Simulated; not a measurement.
# 72-atom supercell of rutile TiO2, part 2 of 2

PAW. Earlier steps stand in the parts before.

## 4. r²SCAN on the same atoms

Input file in.yaml:

```yaml
crystal:
  lattice:
    - [9.199588, 0.000000, 0.000000]
    - [0.000000, 9.199588, 0.000000]
    - [0.000000, 0.000000, 8.785782]
  atoms:
    - { symbol: Ti, position: [0.000000, 0.000000, 0.000000] }
    - { symbol: Ti, position: [0.000000, 0.000000, 0.333333] }
    - { symbol: Ti, position: [0.000000, 0.000000, 0.666667] }
    - { symbol: Ti, position: [0.000000, 0.500000, 0.000000] }
    - { symbol: Ti, position: [0.000000, 0.500000, 0.333333] }
    - { symbol: Ti, position: [0.000000, 0.500000, 0.666667] }
    - { symbol: Ti, position: [0.500000, 0.000000, 0.000000] }
    - { symbol: Ti, position: [0.500000, 0.000000, 0.333333] }
    - { symbol: Ti, position: [0.500000, 0.000000, 0.666667] }
    - { symbol: Ti, position: [0.500000, 0.500000, 0.000000] }
    - { symbol: Ti, position: [0.500000, 0.500000, 0.333333] }
    - { symbol: Ti, position: [0.500000, 0.500000, 0.666667] }
    - { symbol: Ti, position: [0.250000, 0.250000, 0.166667] }
    - { symbol: Ti, position: [0.250000, 0.250000, 0.500000] }
    - { symbol: Ti, position: [0.250000, 0.250000, 0.833333] }
    - { symbol: Ti, position: [0.250000, 0.750000, 0.166667] }
    - { symbol: Ti, position: [0.250000, 0.750000, 0.500000] }
    - { symbol: Ti, position: [0.250000, 0.750000, 0.833333] }
    - { symbol: Ti, position: [0.750000, 0.250000, 0.166667] }
    - { symbol: Ti, position: [0.750000, 0.250000, 0.500000] }
    - { symbol: Ti, position: [0.750000, 0.250000, 0.833333] }
    - { symbol: Ti, position: [0.750000, 0.750000, 0.166667] }
    - { symbol: Ti, position: [0.750000, 0.750000, 0.500000] }
    - { symbol: Ti, position: [0.750000, 0.750000, 0.833333] }
    - { symbol: O, position: [0.152183, 0.152183, 0.000000] }
    - { symbol: O, position: [0.152183, 0.152183, 0.333333] }
    - { symbol: O, position: [0.152183, 0.152183, 0.666667] }
    - { symbol: O, position: [0.152183, 0.652183, 0.000000] }
    - { symbol: O, position: [0.152183, 0.652183, 0.333333] }
    - { symbol: O, position: [0.152183, 0.652183, 0.666667] }
    - { symbol: O, position: [0.652183, 0.152183, 0.000000] }
    - { symbol: O, position: [0.652183, 0.152183, 0.333333] }
    - { symbol: O, position: [0.652183, 0.152183, 0.666667] }
    - { symbol: O, position: [0.652183, 0.652183, 0.000000] }
    - { symbol: O, position: [0.652183, 0.652183, 0.333333] }
    - { symbol: O, position: [0.652183, 0.652183, 0.666667] }
    - { symbol: O, position: [0.347817, 0.347817, 0.000000] }
    - { symbol: O, position: [0.347817, 0.347817, 0.333333] }
    - { symbol: O, position: [0.347817, 0.347817, 0.666667] }
    - { symbol: O, position: [0.347817, 0.847817, 0.000000] }
    - { symbol: O, position: [0.347817, 0.847817, 0.333333] }
    - { symbol: O, position: [0.347817, 0.847817, 0.666667] }
    - { symbol: O, position: [0.847817, 0.347817, 0.000000] }
    - { symbol: O, position: [0.847817, 0.347817, 0.333333] }
    - { symbol: O, position: [0.847817, 0.347817, 0.666667] }
    - { symbol: O, position: [0.847817, 0.847817, 0.000000] }
    - { symbol: O, position: [0.847817, 0.847817, 0.333333] }
    - { symbol: O, position: [0.847817, 0.847817, 0.666667] }
    - { symbol: O, position: [0.097817, 0.402183, 0.166667] }
    - { symbol: O, position: [0.097817, 0.402183, 0.500000] }
    - { symbol: O, position: [0.097817, 0.402183, 0.833333] }
    - { symbol: O, position: [0.097817, 0.902183, 0.166667] }
    - { symbol: O, position: [0.097817, 0.902183, 0.500000] }
    - { symbol: O, position: [0.097817, 0.902183, 0.833333] }
    - { symbol: O, position: [0.597817, 0.402183, 0.166667] }
    - { symbol: O, position: [0.597817, 0.402183, 0.500000] }
    - { symbol: O, position: [0.597817, 0.402183, 0.833333] }
    - { symbol: O, position: [0.597817, 0.902183, 0.166667] }
    - { symbol: O, position: [0.597817, 0.902183, 0.500000] }
    - { symbol: O, position: [0.597817, 0.902183, 0.833333] }
    - { symbol: O, position: [0.402183, 0.097817, 0.166667] }
    - { symbol: O, position: [0.402183, 0.097817, 0.500000] }
    - { symbol: O, position: [0.402183, 0.097817, 0.833333] }
    - { symbol: O, position: [0.402183, 0.597817, 0.166667] }
    - { symbol: O, position: [0.402183, 0.597817, 0.500000] }
    - { symbol: O, position: [0.402183, 0.597817, 0.833333] }
    - { symbol: O, position: [0.902183, 0.097817, 0.166667] }
    - { symbol: O, position: [0.902183, 0.097817, 0.500000] }
    - { symbol: O, position: [0.902183, 0.097817, 0.833333] }
    - { symbol: O, position: [0.902183, 0.597817, 0.166667] }
    - { symbol: O, position: [0.902183, 0.597817, 0.500000] }
    - { symbol: O, position: [0.902183, 0.597817, 0.833333] }
kpoints:
  mp_grid: { grid: [1, 1, 1] }
hamiltonian:
  xc: r2scan
scf:
  occupations: { method: fermi_dirac, width: 0.01 }
output:
  forces: true
  eigenvalues: true
  populations: true
  eigenstates: { kpoints: [[0, 0, 0]], e_range: [-6.0, 6.0], localisation: true }
```

Output:

```text
Pseudopotentials: kind: paw
Functional definition: r2SCAN
  parameter k0 = 0.174
  parameter k1 = 0.065
  parameter a1 = 4.9479
  exchange = r2scan_x(k0 = k0, k1 = k1, a1 = a1)
  correlation = r2scan_c
Crystal: 72 atoms, lattice volume = 743.562 Å³
Basis set: ecut = 500 eV, 18829 PW (Γ), exchange–correlation on 288×288×288 points (64 copies of the dense FFT grid, shifted against one another)
Bands: 360, of which v1, the nominal top of the filled ones, is band 288 counted from 1 (287 counted from 0)
Symmetry: 192 space group operations
Space group: P42/mnm (ITA 136), of the structure as read, at distance tolerance 9.1e-5 Å
k-points: 1
Non-local potential: Ti, projectors of the file, l = 0: 3, l = 1: 2, l = 2: 3, l = 3: 1
Non-local potential: O, projectors of the file, l = 0: 2, l = 1: 2, l = 2: 1
PAW form: soft (Blöchl's): semilocal exchange-correlation on the pseudo side does not see the compensation charge
PAW frozen core: Ti, regenerated for the run's functional (the file was generated under x = pbe(κ = 0.804, μ = 0.2195149727645171), c = pbe(β = 0.06672455060314922))
PAW frozen core: O, regenerated for the run's functional (the file was generated under x = pbe(κ = 0.804, μ = 0.2195149727645171), c = pbe(β = 0.06672455060314922))
PAW one-centre angular grid: Ti, 590 points (default); XC on 160 Gauss nodes
PAW one-centre angular grid: O, 302 points (default); XC on 160 Gauss nodes
Initial density: superposition of atomic densities (neutral atoms: chi_scale 0, normalization atom), corrected by the library's trained network
Initial wavefunctions: pseudopotential atomic-orbital guess
Functional: x = r2scan, c = r2scan; τ floored in thin density (d = 2e-4 eV/Å³)
SCF iter   1: F=—  HF=-87509.789887 eV  |F-HF|=—  |Δ(HF+E_count)|=         —  Δρ=2.90e-2  dr2=7.30e0  dr2_τ=4.84e0  ethr=1.77e-3  ⟨swp⟩=5.0  Hψ=1281  notcnv=0  defer=16
preconditioner: auto → Resta (q_TF=auto, 2.615 Å⁻¹)  ε∞=7.3  [insulator: Δε(μ)=2.749 eV  Ē_g=10.614 eV  σ=0.010 eV  W_gap=1.00  n_scr=234 (ndim 8)  ℏωp=26.7 eV  f_vac=0.018  D(μ)=0.00/eV (n_scr^D=0)  ε∞_Penn≈7.3]
SCF iter   2: F=—  HF=-87509.911658 eV  |F-HF|=—  |Δ(HF+E_count)|=   1.22e-1  Δρ=1.24e-2  dr2=5.27e-1  dr2_τ=3.61e-1  ethr=1.27e-3  ⟨swp⟩=3.0  Hψ=706  notcnv=0  defer=68
SCF iter   3: F=—  HF=-87509.851514 eV  |F-HF|=—  |Δ(HF+E_count)|=   6.01e-2  Δρ=4.23e-3  dr2=7.88e-2  dr2_τ=6.91e-3  ethr=9.16e-5  ⟨swp⟩=2.0  Hψ=488  notcnv=0  defer=68
SCF iter   4: F=—  HF=-87509.849577 eV  |F-HF|=—  |Δ(HF+E_count)|=   1.94e-3  Δρ=1.22e-3  dr2=5.64e-3  dr2_τ=1.29e-3  ethr=1.37e-5  ⟨swp⟩=2.0  Hψ=439  notcnv=0  defer=68
SCF iter   5: F=—  HF=-87509.850355 eV  |F-HF|=—  |Δ(HF+E_count)|=   7.77e-4  Δρ=1.89e-4  dr2=3.18e-4  dr2_τ=1.78e-5  ethr=9.79e-7  ⟨swp⟩=2.0  Hψ=471  notcnv=0  defer=68
SCF iter   6: F=—  HF=-87509.849927 eV  |F-HF|=—  |Δ(HF+E_count)|=   4.28e-4  Δρ=4.25e-5  dr2=2.03e-5  dr2_τ=7.67e-7  ethr=5.53e-8  ⟨swp⟩=2.0  Hψ=432  notcnv=0  defer=68
SCF iter   7: F=—  HF=-87509.851495 eV  |F-HF|=—  |Δ(HF+E_count)|=   1.57e-3  Δρ=1.35e-5  dr2=1.56e-6  dr2_τ=8.36e-8  ethr=3.52e-9  ⟨swp⟩=3.0  Hψ=710  notcnv=0  defer=68
SCF iter   8: F=-87509.851495 eV  HF=-87509.851495 eV  |F-HF|=5.24e-10  |Δ(HF+E_count)|=   4.02e-8  Δρ=1.51e-6  dr2=1.89e-8  dr2_τ=5.44e-10  ethr=1.74e-11  ⟨swp⟩=9.0  Hψ=1617  notcnv=0
SCF 1 converged in 8 iterations: F = -87509.851495 eV  dr2 = 1.89e-8
NSCF: frozen V_eff on 1 k-points
SCF converged after 8 iterations
Free energy (F): -87509.851495 eV
Harris-Foulkes:  -87509.851495 eV  (|F-HF|=5.24e-10)
Internal energy: -87509.851495 eV  (E = F + TS)
E sigma→0 (E₀):  -87509.851495 eV
Fermi energy:    10.008178 eV
--- Per-component energies (eV) ---
  E_band       = -5235.102134
  E_kinetic    = 15031.648853
  E_local      = -36880.607178  (includes V_loc(G=0)·N_el)
  E_nonlocal   = 2301.502294
  E_hartree    = 14033.274673
  E_xc         = -5798.979987
  E_vxc        = -8324.140493  (∫ρ·V_xc dr)
  E_paw        = -32970.497764  (= ΣΔE_a)
  E_vpaw       = -5977.118671  (= ΣTr[D̂ρ^β])
  E_aug_tail   = 0.059063  (compensation charges beyond the density's cutoff)
  E_vtau       = 546.999994  (kinetic-family band-sum trace: ∫τ·v_τ [+ j·A + Jᵃ·Aᵃ] dr)
  E_ewald      = -43218.635313
  E_core_change = -7.616136  (= ΣΔE_core)
  E_smearing   = -0.000000  (= −TS)
  E_closure    = 0.000000  (closes the sum)
  Σ components = -87509.851495   (vs F -87509.851495, Δ=0.00e0)
--- Forces (eV/Å), atoms counted from 1 ---
  atom   1  Ti    -0.00000000     0.00000000    -0.00000000
  atom   2  Ti    -0.00000000     0.00000000     0.00000000
  atom   3  Ti     0.00000000     0.00000000     0.00000000
  atom   4  Ti     0.00000000    -0.00000000    -0.00000000
  atom   5  Ti     0.00000000     0.00000000    -0.00000000
  atom   6  Ti     0.00000000     0.00000000    -0.00000000
  atom   7  Ti     0.00000000     0.00000000     0.00000000
  atom   8  Ti     0.00000000    -0.00000000     0.00000000
  atom   9  Ti     0.00000000     0.00000000    -0.00000000
  atom  10  Ti     0.00000000     0.00000000     0.00000000
  atom  11  Ti     0.00000000     0.00000000     0.00000000
  atom  12  Ti     0.00000000    -0.00000000     0.00000000
  atom  13  Ti     0.00000000    -0.00000000    -0.00000000
  atom  14  Ti     0.00000000    -0.00000000     0.00000000
  atom  15  Ti     0.00000000    -0.00000000     0.00000000
  atom  16  Ti     0.00000000    -0.00000000    -0.00000000
  atom  17  Ti    -0.00000000    -0.00000000     0.00000000
  atom  18  Ti     0.00000000    -0.00000000    -0.00000000
  atom  19  Ti     0.00000000    -0.00000000    -0.00000000
  atom  20  Ti     0.00000000    -0.00000000     0.00000000
  atom  21  Ti     0.00000000    -0.00000000    -0.00000000
  atom  22  Ti     0.00000000    -0.00000000     0.00000000
  atom  23  Ti    -0.00000000     0.00000000     0.00000000
  atom  24  Ti     0.00000000    -0.00000000     0.00000000
  atom  25  O      0.00493083     0.00493083    -0.00000000
  atom  26  O      0.00493083     0.00493083     0.00000000
  atom  27  O      0.00493083     0.00493083     0.00000000
  atom  28  O      0.00493083     0.00493083     0.00000000
  atom  29  O      0.00493083     0.00493083    -0.00000000
  atom  30  O      0.00493083     0.00493083    -0.00000000
  atom  31  O      0.00493083     0.00493083    -0.00000000
  atom  32  O      0.00493083     0.00493083     0.00000000
  atom  33  O      0.00493083     0.00493083    -0.00000000
  atom  34  O      0.00493083     0.00493083     0.00000000
  atom  35  O      0.00493083     0.00493083    -0.00000000
  atom  36  O      0.00493083     0.00493083    -0.00000000
  atom  37  O     -0.00493083    -0.00493083    -0.00000000
  atom  38  O     -0.00493083    -0.00493083     0.00000000
  atom  39  O     -0.00493083    -0.00493083    -0.00000000
  atom  40  O     -0.00493083    -0.00493083    -0.00000000
  atom  41  O     -0.00493083    -0.00493083    -0.00000000
  atom  42  O     -0.00493083    -0.00493083    -0.00000000
  atom  43  O     -0.00493083    -0.00493083     0.00000000
  atom  44  O     -0.00493083    -0.00493083     0.00000000
  atom  45  O     -0.00493083    -0.00493083    -0.00000000
  atom  46  O     -0.00493083    -0.00493083    -0.00000000
  atom  47  O     -0.00493083    -0.00493083     0.00000000
  atom  48  O     -0.00493083    -0.00493083     0.00000000
  atom  49  O     -0.00493083     0.00493083    -0.00000000
  atom  50  O     -0.00493083     0.00493083     0.00000000
  atom  51  O     -0.00493083     0.00493083     0.00000000
  atom  52  O     -0.00493083     0.00493083     0.00000000
  atom  53  O     -0.00493083     0.00493083     0.00000000
  atom  54  O     -0.00493083     0.00493083    -0.00000000
  atom  55  O     -0.00493083     0.00493083    -0.00000000
  atom  56  O     -0.00493083     0.00493083    -0.00000000
  atom  57  O     -0.00493083     0.00493083    -0.00000000
  atom  58  O     -0.00493083     0.00493083     0.00000000
  atom  59  O     -0.00493083     0.00493083     0.00000000
  atom  60  O     -0.00493083     0.00493083    -0.00000000
  atom  61  O      0.00493083    -0.00493083    -0.00000000
  atom  62  O      0.00493083    -0.00493083     0.00000000
  atom  63  O      0.00493083    -0.00493083     0.00000000
  atom  64  O      0.00493083    -0.00493083     0.00000000
  atom  65  O      0.00493083    -0.00493083     0.00000000
  atom  66  O      0.00493083    -0.00493083    -0.00000000
  atom  67  O      0.00493083    -0.00493083    -0.00000000
  atom  68  O      0.00493083    -0.00493083     0.00000000
  atom  69  O      0.00493083    -0.00493083    -0.00000000
  atom  70  O      0.00493083    -0.00493083    -0.00000000
  atom  71  O      0.00493083    -0.00493083     0.00000000
  atom  72  O      0.00493083    -0.00493083    -0.00000000
  max |Σ_I F_I| component: 3.64e-17 eV/Å
--- Band table (eV) ---
  k-point 0: bands = ["-50.2451", "-50.2362", "-50.2362", "-50.2362", "-50.2362", "-50.2361", "-50.2361", "-50.2273", "-50.2067", "-50.2067", "-50.2022", "-50.2022", "-50.2022", "-50.2022", "-50.2022", "-50.2022", "-50.2022", "-50.2022", "-50.2021", "-50.2021", "-50.2021", "-50.2021", "-50.1977", "-50.1977", "-25.6381", "-25.6381", "-25.6381", "-25.6381", "-25.6381", "-25.6381", "-25.6381", "-25.6381", "-25.6315", "-25.6315", "-25.6233", "-25.6233", "-25.6233", "-25.6233", "-25.6164", "-25.6164", "-25.5181", "-25.5181", "-25.5055", "-25.5055", "-25.4494", "-25.4494", "-25.4494", "-25.4494", "-25.4036", "-25.4036", "-25.4036", "-25.4036", "-25.3962", "-25.3962", "-25.3962", "-25.3962", "-25.3825", "-25.3825", "-25.3825", "-25.3825", "-25.3532", "-25.3532", "-25.3532", "-25.3532", "-25.3532", "-25.3532", "-25.3532", "-25.3532", "-25.3396", "-25.3396", "-25.3396", "-25.3396", "-25.3396", "-25.3396", "-25.3396", "-25.3396", "-25.3219", "-25.3219", "-25.3140", "-25.3140", "-25.3098", "-25.3098", "-25.3098", "-25.3098", "-25.3063", "-25.3063", "-25.3063", "-25.3063", "-25.2634", "-25.2456", "-25.2456", "-25.2456", "-25.2456", "-25.2455", "-25.2455", "-25.2279", "-10.3602", "-9.7021", "-9.7021", "-9.6159", "-9.6159", "-9.6159", "-9.6159", "-9.4021", "-9.4021", "-9.2292", "-9.2292", "-9.2292", "-9.2292", "-9.2292", "-9.2292", "-9.2292", "-9.2292", "-9.2029", "-8.9850", "-8.9850", "-8.9850", "-8.9850", "-8.9528", "-8.9528", "-8.9528", "-8.9528", "-8.8566", "-8.8566", "-8.8566", "-8.8566", "-8.7683", "-8.7683", "-8.7125", "-8.7125", "-8.7125", "-8.7125", "-8.7125", "-8.7125", "-8.7125", "-8.7125", "-8.6753", "-8.6753", "-8.6753", "-8.6753", "-8.5583", "-8.5583", "-8.4340", "-8.4340", "3.0108", "3.2130", "3.2130", "3.3813", "3.8545", "3.8568", "3.8568", "3.8568", "3.8568", "4.0391", "4.0391", "4.0391", "4.0391", "4.1623", "4.1623", "4.1623", "4.1623", "4.2309", "4.2309", "4.2563", "4.2563", "4.2611", "4.2611", "4.2611", "4.2611", "4.2611", "4.2611", "4.2611", "4.2611", "4.4969", "4.4969", "4.4969", "4.4969", "4.4969", "4.4969", "4.4969", "4.4969", "4.7421", "4.7421", "4.7421", "4.7421", "4.8965", "4.8965", "4.9637", "4.9637", "5.0219", "5.0219", "5.0219", "5.0219", "5.0366", "5.0366", "5.1337", "5.1337", "5.3288", "5.3288", "5.3288", "5.3288", "5.3288", "5.3288", "5.3288", "5.3288", "5.4971", "5.4971", "5.4971", "5.4971", "5.5660", "5.5660", "5.5660", "5.5660", "5.7309", "5.7309", "5.7574", "5.7574", "5.7574", "5.7574", "5.9674", "5.9674", "6.1508", "6.1508", "6.1508", "6.1508", "6.1508", "6.1508", "6.1508", "6.1508", "6.2434", "6.2434", "6.4907", "6.4907", "6.4907", "6.4907", "6.6525", "6.6525", "6.7925", "6.7925", "6.7925", "6.7925", "6.9121", "7.0302", "7.0302", "7.0302", "7.0302", "7.0302", "7.0302", "7.0302", "7.0302", "7.2712", "7.2712", "7.2712", "7.2712", "7.2802", "7.2802", "7.2802", "7.2802", "7.3091", "7.3091", "7.3091", "7.3091", "7.5905", "7.5905", "7.7860", "7.7860", "7.8611", "7.8611", "7.8611", "7.8611", "7.8611", "7.8611", "7.8611", "7.8611", "7.8866", "7.8866", "7.8866", "7.8866", "7.9320", "7.9320", "8.1375", "8.1375", "8.1375", "8.1375", "8.1995", "8.4257", "8.4257", "8.9033", "11.1136", "11.1480", "11.1480", "11.4258", "11.5431", "11.5431", "11.5431", "11.5431", "11.5431", "11.5431", "11.5431", "11.5431", "11.5908", "11.5908", "11.6920", "11.7941", "11.7941", "11.8076", "11.8076", "11.8076", "11.8076", "11.8148", "11.8148", "12.0417", "12.0417", "12.2211", "12.2211", "12.2211", "12.2211", "12.3015", "12.3015", "12.3015", "12.3015", "12.3137", "12.3137", "12.3137", "12.3137", "12.3203", "12.3203", "12.3203", "12.3203", "12.5003", "12.5003", "12.6026", "12.6026", "12.6026", "12.6026", "12.6026", "12.6026", "12.6026", "12.6026", "12.6833", "12.6833", "12.6833", "12.6833", "12.8694", "12.8694", "12.8694", "12.8694", "13.0279", "13.0279", "13.0568", "13.0568", "13.0568", "13.0568", "13.0568", "13.0568", "13.0568", "13.0568", "13.1373", "13.1373", "13.6608"]
--- Löwdin populations: 72 sites ---
  site symbol       q [e]
     0     Ti     10.5418
     1     Ti     10.5418
     2     Ti     10.5418
     3     Ti     10.5418
     4     Ti     10.5418
     5     Ti     10.5418
     6     Ti     10.5418
     7     Ti     10.5418
     8     Ti     10.5418
     9     Ti     10.5418
    10     Ti     10.5418
    11     Ti     10.5418
    12     Ti     10.5418
    13     Ti     10.5418
    14     Ti     10.5418
    15     Ti     10.5418
    16     Ti     10.5418
    17     Ti     10.5418
    18     Ti     10.5418
    19     Ti     10.5418
    20     Ti     10.5418
    21     Ti     10.5418
    22     Ti     10.5418
    23     Ti     10.5418
    24      O      6.6886
    25      O      6.6886
    26      O      6.6886
    27      O      6.6886
    28      O      6.6886
    29      O      6.6886
    30      O      6.6886
    31      O      6.6886
    32      O      6.6886
    33      O      6.6886
    34      O      6.6886
    35      O      6.6886
    36      O      6.6886
    37      O      6.6886
    38      O      6.6886
    39      O      6.6886
    40      O      6.6886
    41      O      6.6886
    42      O      6.6886
    43      O      6.6886
    44      O      6.6886
    45      O      6.6886
    46      O      6.6886
    47      O      6.6886
    48      O      6.6886
    49      O      6.6886
    50      O      6.6886
    51      O      6.6886
    52      O      6.6886
    53      O      6.6886
    54      O      6.6886
    55      O      6.6886
    56      O      6.6886
    57      O      6.6886
    58      O      6.6886
    59      O      6.6886
    60      O      6.6886
    61      O      6.6886
    62      O      6.6886
    63      O      6.6886
    64      O      6.6886
    65      O      6.6886
    66      O      6.6886
    67      O      6.6886
    68      O      6.6886
    69      O      6.6886
    70      O      6.6886
    71      O      6.6886
  spilling = 0.003372 (of n_electrons = 576.000000)
```

Run time: 14 s. Hardware: 7 threads of Arm Neoverse-V2, shared host; peak memory 3.1 GiB.

At the Γ point alone the filled levels end at 8.903 eV and the empty ones begin at 11.114 eV, a spacing of 2.21 eV.

The states next to the gap (eigenstates.tsv), from the top filled level:

```
level (eV)  spin  filling  atoms sharing it  main element  its share  largest atom
      0.00  both     2.00              52.3             O       0.96             –
      2.21  both     0.00              32.4            Ti       0.85             –
      2.24  both     0.00              22.7            Ti       0.83             –
      2.24  both     0.00              22.7            Ti       0.83             –
      2.52  both     0.00              38.8            Ti       0.77             –
      2.64  both     0.00              21.0            Ti       0.81    Ti5 (0.11)
      2.64  both     0.00              21.7            Ti       0.81             –
      2.64  both     0.00              26.1            Ti       0.81             –
```

Forces by r²SCAN reach 0.01 eV/Å at most on these atoms (on O25).

## 5. What came out

What follows sums up all 2 parts. Changes of volume or cell count from the first structure of part 1.

| level | time | k points | top filled to lowest empty (eV) | energy (eV/atom) | pressure (GPa) |
| --- | --- | --- | --- | --- | --- |
| PBEsol, relaxation | 29 s (7 CPU threads) | (½, ½, ½) | 2.84 | -1199.9450 | 0.00 |
| HSE06 | 5.2 min (7 CPU threads) | Γ | 3.39 | -1212.6254 | - |
| r²SCAN | 14 s (7 CPU threads) | Γ | 2.21 | -1215.4146 | - |

```
     quantity                                                                      value
   relaxation                                           7 recorded steps, 0.02 eV gained
largest shift                                                                     0.00 Å
 relaxed cell  a = 9.200 Å, b = 9.200 Å, c = 8.786 Å, α = 90.00°, β = 90.00°, γ = 90.00°
```

**What this shows.** Relaxation gains 0.02 eV and leaves the fractional positions as they were, while the volume changes by +0.0 %. At the same k points, r²SCAN gives a spacing 1.18 eV smaller than the 3.39 eV of HSE06. Rows on different k points differ by sampling as well as by level. A measured gap of Ti24O48 is 3.03 eV (direct; 1.6 K; quoted in “Shallow Valence Band of Rutile GeO2 and P-type Doping”, 2020, arxiv:2011.08928); the HSE06 3.39 eV misses it by +12.0 %. 3 values of this kind are on record in papers (3.02 to 3.05 eV); this one was drawn at random among those near their median. Other levels miss it by -27 % (r²SCAN). The calculated gaps hold no lattice vibrations or excitons. The HSE06 single point took about 22 times as long as the r²SCAN one on the same kind of device. With one k point the spacing samples only the states that fold onto it, so it can exceed the gap over the zone.
